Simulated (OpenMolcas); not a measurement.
# Pa³⁺ among point charges: CASSCF levels and susceptibility

Aim: the splitting of the states of Pa³⁺ in the field of 6 point charges, its lowest levels with spin-orbit coupling and its magnetic susceptibility.

The numbers are computed with OpenMolcas 26.06 (state-averaged CASSCF, spin-orbit coupling by RASSI with atomic mean-field integrals), except any that are marked as measured or tabulated.

1 further run of the same task is left out (it didn't finish).

### Step 1. The system

* Species: Pa³⁺ (protactinium, Z = 91, 88 electrons)
* Basis: ANO-RCC-VTZP [9s8p6d4f2g1h], 120 functions
* Scalar Hamiltonian: DKH2, point nucleus
* Inactive shells: 1s 2s 2p 3s 3p 3d 4s 4p 4d 4f 5s 5p 5d 6s 6p
* Active space: 2 electrons in 7 orbitals (5f)
* Some configurations of this space: 5f²
* Orbitals: optimised for the highest spin of each parity, averaged over all roots

The outer shells:

5f2
```
5f [↑ ][↑ ][  ][  ][  ][  ][  ]
```

The ion sits among 6 point charges of -2 e arranged as a trigonal antiprism (D3d), 2.32 Å from the ion, with a polar angle of 50.4° against the regular 54.74°. The active orbitals were held to one l.

Each step is its own input file, run in one work folder so that later steps find the files of earlier ones. Labels, J, g values, rates, χT and fits are worked out afterwards by a script from the matrices that RASSI stores. The input lists half of the charges; inversion (Group=XYZ) makes the rest.

### Step 2. One- and two-electron integrals

a.inp

```
&GATEWAY
Coord
1

Pa 0.0 0.0 0.0
Basis=ANO-RCC-VTZP
Group=XYZ
NoMove
AngMom=0.0 0.0 0.0
AMFI
XField
3 Angstrom 0
0.000000 1.786474 1.480172 -2.000000
1.547132 -0.893237 1.480172 -2.000000
1.547132 0.893237 -1.480172 -2.000000
&SEWARD
```

Command:

```sh
$ OMP_NUM_THREADS=1 MOLCAS_MEM=2252 MOLCAS_PROJECT=a pymolcas a.inp > a.log
```

The log of the run:

```text
Basis set label: PA.ANO-RCC...9S8P6D4F2G1H.

      Electronic valence basis set:
      ------------------
      Associated Effective Charge  91.000000 au
      Associated Actual Charge     91.000000 au
      Nuclear Model: Point charge

      Shell  nPrim  nBasis  Cartesian Spherical Contaminant
         s      27       9        X
         p      24       8        X
         d      18       6                 X
         f      14       4                 X
         g       6       2                 X
         h       3       1                 X
                  Relativistic Douglas-Kroll-Hess integrals:
                    - DKH order of Hamiltonian: 2
                    - DKH order of Properties : 0
                  Atomic mean-field integrals
```

### Step 3. Reference wave functions, triplets of even parity, 21 roots

a.inp

```
&RASSCF
FileOrb=start.orb
Symmetry=1
Spin=3
nActEl=2 0 0
Inactive=21 22
Ras2=0 7
CIRoot=21 21 1
SDav=21
CIMx=300
Iter=120 100
PrWF=0.3
OrbListing=Nothing
MaxOrb=0
SupSym
0
1
28 10 11 12 13 14 15 16 23 24 25 26 27 28 29 39 40 41 42 43 44 45 46 47
48 49 50 51 52
>>> COPY $Project.JobIph JOB001
```

start.orb holds the contracted functions of the basis, ordered by shell, or the orbitals of the step before.

The log of the run (excerpt; [...] marks lines left out):

```text
[...]
      Number of active orbitals                  7
[...]
      Spin quantum number                      1.0
[...]
      Active orbitals                            0   7
[...]
      Number of CSFs                            21
      Number of root(s) required                21
[...]
      Convergence after 12 iterations
[...]
      Natural orbitals and occupation numbers for root  1
      sym 2:   0.092240   0.092240   0.002852   0.904907   0.002852  -0.000000   0.904907
      Natural orbitals and occupation numbers for root  2
      sym 2:   0.002192   0.000000   0.723287   0.274521   0.002192   0.723287   0.274521
      Natural orbitals and occupation numbers for root  3
      sym 2:   0.728511   0.011391   0.260098   0.011391   0.728511  -0.000000   0.260098
::    RASSCF root number  1 Total energy: -27184.73374600
::    RASSCF root number  2 Total energy: -27184.73034406
::    RASSCF root number  3 Total energy: -27184.73034406
[...]
::    RASSCF root number 18 Total energy: -27184.67947381
::    RASSCF root number 19 Total energy: -27184.63674143
::    RASSCF root number 20 Total energy: -27184.61928998
::    RASSCF root number 21 Total energy: -27184.61928998
```

### Step 4. Reference wave functions, singlets of even parity, 28 roots

a.inp

```
&RASSCF
FileOrb=start.orb
Symmetry=1
Spin=1
nActEl=2 0 0
Inactive=21 22
Ras2=0 7
CIRoot=28 28 1
SDav=28
CIMx=300
Iter=120 100
PrWF=0.3
OrbListing=Nothing
MaxOrb=0
CIOnly
SupSym
0
1
28 10 11 12 13 14 15 16 23 24 25 26 27 28 29 39 40 41 42 43 44 45 46 47
48 49 50 51 52
>>> COPY $Project.JobIph JOB002
```

Command:

```sh
$ OMP_NUM_THREADS=1 MOLCAS_MEM=2252 MOLCAS_PROJECT=a pymolcas a.inp > a.log
```

The log of the run (excerpt; [...] marks lines left out):

```text
[...]
      Number of active orbitals                  7
[...]
      Spin quantum number                      0.0
[...]
      Active orbitals                            0   7
[...]
      Number of CSFs                            28
      Number of root(s) required                28
[...]
      Natural orbitals and occupation numbers for root  1
      sym 2:   0.124459   0.085860   0.000566   1.697612   0.000566   0.085860   0.005076
      Natural orbitals and occupation numbers for root  2
      sym 2:   0.029708   0.029708   0.029708   0.940585   0.029708  -0.000000   0.940585
      Natural orbitals and occupation numbers for root  3
      sym 2:   0.253783   0.000056   0.729871   0.001465   0.053049   0.946364   0.015413
::    RASSCF root number  1 Total energy: -27184.71798233
::    RASSCF root number  2 Total energy: -27184.71123945
::    RASSCF root number  3 Total energy: -27184.70628649
[...]
::    RASSCF root number 25 Total energy: -27184.61492325
::    RASSCF root number 26 Total energy: -27184.61396978
::    RASSCF root number 27 Total energy: -27184.61396977
::    RASSCF root number 28 Total energy: -27184.51653877
```

CIOnly: the orbitals of an earlier block are kept, and only the CI is solved.

### Step 5. State interaction with spin-orbit coupling

a.inp

```
&RASSI
NrOfJobIphs=2 21 27
1 2 3 4 5 6 7 8 9 10 11 12 13 14 15 16 17 18 19 20 21
1 2 3 4 5 6 7 8 9 10 11 12 13 14 15 16 17 18 19 20 21 22 23 24 25 26 27
IphNames
JOB001
JOB002
EJob
SpinOrbit
DIPRint=1.0
SOCoupling=1000.0
Subsets=2
Property=9
'ANGMOM' 1 'ANGMOM' 2 'ANGMOM' 3 'MLTPL  1' 1 'MLTPL  1' 2 'MLTPL  1' 3
'AMFI' 1 'AMFI' 2 'AMFI' 3
SOProperty=3
'ANGMOM' 1 'ANGMOM' 2 'ANGMOM' 3
```

The log of the run:

```text
SPIN-FREE ENERGIES:
  (Shifted by EMIN (a.u.) =     -27184.7337459990)

 SF State       Relative EMIN(au)   Rel lowest level(eV)    D:o, cm**(-1)      L_eff

     1             0.0000000000        0.0000000000              0.0000         4.4
     2             0.0034019377        0.0925714396            746.6390         4.9
     3             0.0034019427        0.0925715756            746.6401         4.9
     4             0.0049206186        0.1338968519           1079.9509         4.8
     5             0.0049206243        0.1338970086           1079.9522         4.8
     6             0.0089805546        0.2443733412           1971.0039         4.8
     7             0.0139765272        0.3803206807           3067.4932         4.6
     8             0.0139765320        0.3803208095           3067.4942         4.6
    22             0.0157636712        0.4289513451           3459.7259         4.2
    23             0.0225065485        0.6124343833           4939.6164         4.3
     9             0.0240680755        0.6549256985           5282.3320         4.4
    10             0.0240680755        0.6549256985           5282.3320         4.4
    11             0.0255811851        0.6960995089           5614.4212         4.5
    24             0.0274595101        0.7472113342           6026.6658         4.1
    25             0.0274595126        0.7472114031           6026.6664         4.1
    12             0.0294161552        0.8004543598           6456.0998         3.4
    26             0.0316635131        0.8616080861           6949.3379         4.0
    27             0.0316635131        0.8616080861           6949.3379         4.0
    13             0.0382951844        1.0420650537           8404.8215         3.7
    14             0.0382951897        1.0420651972           8404.8226         3.7
    28             0.0428758282        1.1667107209           9410.1566         4.0
    16             0.0460774892        1.2538323547          10112.8399         4.0
    15             0.0460774892        1.2538323547          10112.8399         4.0
    17             0.0473713721        1.2890407029          10396.8144         3.3
    29             0.0488414907        1.3290446670          10719.4682         4.0
    30             0.0488414912        1.3290446812          10719.4683         4.0
    18             0.0542721905        1.4768215375          11911.3690         3.8
    31             0.0639980111        1.7414746000          14045.9399         5.8
    32             0.0646644876        1.7596103472          14192.2146         5.6
    33             0.0695893238        1.8936219676          15273.0912         2.8
    34             0.0781735528        2.1272107400          17157.1117         2.7
    35             0.0781735596        2.1272109254          17157.1132         2.7
    36             0.0838166182        2.2807663712          18395.6214         5.6
    37             0.0838166190        2.2807663942          18395.6216         5.6
    19             0.0970045687        2.6396287878          21290.0420         1.5
    38             0.0977817884        2.6607780130          21460.6220         3.3
    39             0.0977817928        2.6607781323          21460.6229         3.3
    40             0.0989644363        2.6929594999          21720.1832         5.8
    41             0.0989644391        2.6929595767          21720.1838         5.8
    42             0.1016807794        2.7668749611          22316.3516         5.9
Eigenvalues of complex Hamiltonian:
   -----------------------------------
  (Shifted by EMIN (a.u.) =     -27184.7337459990)

 SO State       Relative EMIN(au)   Rel lowest level(eV)    D:o, cm**(-1)     J-value

     1            -0.0227094537        0.0000000000              0.0000         2.9
     2            -0.0191486947        0.0968931900            781.4963         1.8
     3            -0.0191486945        0.0968931952            781.4963         1.8
     4            -0.0184280472        0.1165030075            939.6601         2.9
     5            -0.0159097228        0.1850301042           1492.3684         3.3
     6            -0.0159097210        0.1850301528           1492.3688         3.3
     7            -0.0071743515        0.4227316664           3409.5608         3.4
     8            -0.0071743499        0.4227317103           3409.5612         3.4
     9            -0.0018731529        0.5669846303           4573.0394         3.4
    10             0.0008733220        0.6417200188           5175.8210         2.0
    11             0.0008733225        0.6417200334           5175.8211         2.0
    12             0.0027097220        0.6916910078           5578.8642         3.5
    13             0.0027214766        0.6920108680           5581.4441         3.4
    14             0.0027214768        0.6920108722           5581.4441         3.4
    15             0.0050991722        0.7567112624           6103.2879         3.9
    16             0.0069543255        0.8071925535           6510.4470         3.9
    17             0.0069543256        0.8071925576           6510.4470         3.9
    18             0.0114339094        0.9290882415           7493.6020         2.9
    19             0.0115896663        0.9333266022           7527.7867         3.1
    20             0.0147670884        1.0197886635           8225.1503         3.3
    21             0.0147670884        1.0197886631           8225.1503         3.3
    22             0.0149790501        1.0255564360           8271.6705         3.2
    23             0.0163085755        1.0617346635           8563.4676         3.9
    24             0.0163085780        1.0617347329           8563.4681         3.9
    25             0.0198367106        1.1577401123           9337.8037         3.5
    26             0.0198367123        1.1577401577           9337.8041         3.5
    27             0.0213625293        1.1992597522           9672.6822         3.2
    28             0.0219530122        1.2153276123           9802.2783         3.7
    29             0.0219530134        1.2153276449           9802.2785         3.7
    30             0.0220590245        1.2182123533           9825.5453         4.1
    31             0.0244840949        1.2842018801          10357.7867         2.9
    32             0.0244840958        1.2842019049          10357.7869         2.9
    33             0.0253229089        1.3070271715          10541.8851         3.2
    34             0.0259475770        1.3240252565          10678.9839         3.4
    35             0.0259475785        1.3240252968          10678.9842         3.4
    36             0.0287511997        1.4003157172          11294.3079         3.8
    37             0.0304530329        1.4466249566          11667.8171         3.9
    38             0.0304530345        1.4466250023          11667.8175         3.9
    39             0.0311181547        1.4647238431          11813.7945         3.6
    40             0.0319627845        1.4877073924          11999.1693         3.8
    41             0.0319627850        1.4877074038          11999.1694         3.8
Weights of the five most important spin-orbit-free states for each spin-orbit state.

 SO State  Total energy (au)           Spin-free states, spin, and weights
 -------------------------------------------------------------------------------------------------------
    1        -0.022709       1 1.0  0.3182    3 1.0  0.2307    2 1.0  0.2307   22 0.0  0.1196    5 1.0  0.0429
    2        -0.019149       5 1.0  0.2962    4 1.0  0.2628    2 1.0  0.2225    3 1.0  0.0740   25 0.0  0.0406
    3        -0.019149       4 1.0  0.2962    5 1.0  0.2628    3 1.0  0.2225    2 1.0  0.0740   24 0.0  0.0406
    4        -0.018428       3 1.0  0.2420    2 1.0  0.2420    6 1.0  0.2041   23 0.0  0.0901    5 1.0  0.0744
    5        -0.015910       1 1.0  0.4040    6 1.0  0.2159    7 1.0  0.2146   27 0.0  0.0521    4 1.0  0.0259
    6        -0.015910       1 1.0  0.4040    6 1.0  0.2159    8 1.0  0.2146   26 0.0  0.0521    5 1.0  0.0259
    7        -0.007174       3 1.0  0.1854    9 1.0  0.1763    7 1.0  0.1520    8 1.0  0.1493    4 1.0  0.0661
    8        -0.007174       2 1.0  0.1854   10 1.0  0.1763    8 1.0  0.1520    7 1.0  0.1493    5 1.0  0.0661
    9        -0.001873       1 1.0  0.2706    3 1.0  0.0908    2 1.0  0.0908   10 1.0  0.0892    9 1.0  0.0892
   10         0.000873       4 1.0  0.6538    3 1.0  0.1888    2 1.0  0.0686    5 1.0  0.0303    7 1.0  0.0221
   11         0.000873       5 1.0  0.6538    2 1.0  0.1888    3 1.0  0.0686    4 1.0  0.0303    8 1.0  0.0221
   12         0.002710      11 1.0  0.2919    1 1.0  0.1319    9 1.0  0.1046   10 1.0  0.1046    7 1.0  0.0588
```

Time for these steps: 9.4 s (1 thread, shared host).

States without spin-orbit coupling:

```csv
state,degeneracy,E (cm-1),free-ion L (%)
3A2,1,0,H (71)
3E,2,747,H (94)
3E,2,1080,H (87)
3A1,1,1971,H (86)
3E,2,3067,H (76)
1A1,1,3460,G (85)
1A2,1,4940,G (84)
3E,2,5282,H (67)
3A2,1,5614,H (71)
1E,2,6027,G (92)
3A2,1,6456,F (69)
1E,2,6949,G (94)
3E,2,8405,F (70)
1A1,1,9410,G (61)
3E,2,10113,F (53)
3A1,1,10397,F (86)
1E,2,10719,G (89)
3A2,1,11911,F (65)
1A2,1,14046,I (86)
1A1,1,14192,I (80)
1A1,1,15273,D (67)
1E,2,17157,D (84)
1E,2,18396,I (85)
3A2,1,21290,P (85)
```

With spin-orbit coupling:

```csv
E (cm-1),Degeneracy,Label,2S+1,J,abs mJ (%),g
0.0,1,A1,3,3.90,3 (82),
781.5,2,E,3,3.96,4 (91),0.00 0.00 6.00
939.7,1,A2,3,4.03,3 (98),
1492,2,E,3,3.81,2 (88),0.00 0.00 1.97
3410,2,E,3,3.77,1 (76),0.00 0.00 1.16
4573,1,A1,3,3.90,0 (52),
5176,2,E,3,4.80,5 (85),0.00 0.00 9.26
5579,1,A1,3,4.02,0 (57),
5581,2,E,3,4.75,4 (75),0.00 0.00 6.58
6103,1,A2,3,4.78,3 (90),
6510,2,E,3,4.50,2 (67),0.00 0.00 2.51
7494,1,A2,3,4.66,3 (61),
7528,1,A1,3,4.55,3 (60),
8225,2,E,3,3.85,1 (66),0.00 0.00 2.79
8272,1,A1,3,3.61,0 (63),
8563,2,E,3,4.44,1 (62),0.00 0.00 2.13
9338,2,E,3,4.47,4 (39),0.00 0.00 2.51
9673,1,A1,3,5.26,6 (48),
9802,2,E,3,5.38,5 (61),0.00 0.00 7.83
9826,1,A2,3,4.48,0 (72),
10358,2,E,3,3.53,2 (61),0.00 0.00 2.35
10542,1,A2,3,5.63,6 (57),
10679,2,E,3,4.23,2 (54),0.00 0.00 3.36
11294,1,A1,3,4.98,3 (62),
```

The table of states holds 24 of 32 computed; the rest, higher up, is left out. Principal g values are given for doublets only; a zero marks a field direction without first-order Zeeman splitting.

Powder χT (cm³ K/mol): 0.00 at 2 K, 0.01 at 5 K, 0.02 at 10 K, 0.04 at 20 K, 0.09 at 50 K, 0.19 at 100 K, 0.29 at 150 K, 0.39 at 200 K, 0.49 at 250 K, 0.59 at 300 K.

Orbitals of the lowest block (energies include the constant potential of the surroundings):

```csv
shell,space,energy (hartree),mean occupation,⟨r²⟩ (bohr²)
1s,inactive,-4147.6164,2.000,0.000241
2s,inactive,-778.2113,2.000,0.00396
2p,inactive,-654.9113,6.000,0.00350
3s,inactive,-197.4365,2.000,0.0258
3p,inactive,-162.4294,6.000,0.0273
3d,inactive,-128.8909,10.000,0.0230
4s,inactive,-50.1640,2.000,0.120
4p,inactive,-38.4682,6.000,0.138
4d,inactive,-25.6332,10.000,0.152
4f,inactive,-12.1782,14.000,0.153
5s,inactive,-10.0626,2.000,0.528
5p,inactive,-6.3492,6.000,0.660
5d,inactive,-2.0104,10.000,0.938
5f,RAS2,,2.000,2.75
6s,inactive,-0.1128,2.000,2.63
6p,inactive,0.8970,6.000,3.74
```

### Step 6. Outcome

| quantity | value |
| --- | --- |
| method | CASSCF |
| spin-free ground state | 3A2, 1-fold in its orbital part |
| first state of the same spin within the active space | 3E at 747 cm⁻¹ |
| lowest level | 1-fold A1 |
| next level | 781.5 cm⁻¹ |
| χT at 300 K | 0.59 cm³ K/mol |
| effective moment at 300 K | 2.18 μB |

In words: The spin-free ground state (3A2) comes to 71 % from free-ion H terms and keeps the highest spin of the shell. The singlets rest on orbitals optimised for another spin in at least one step, which raises them against the optimised states. Not all states of the active space went into the spin-orbit step. Point charges carry no covalency, so the field is a model and not that of real ligands.

Time and hardware: the OpenMolcas run behind this took 9.4 s of wall time on one thread (processor not recorded).
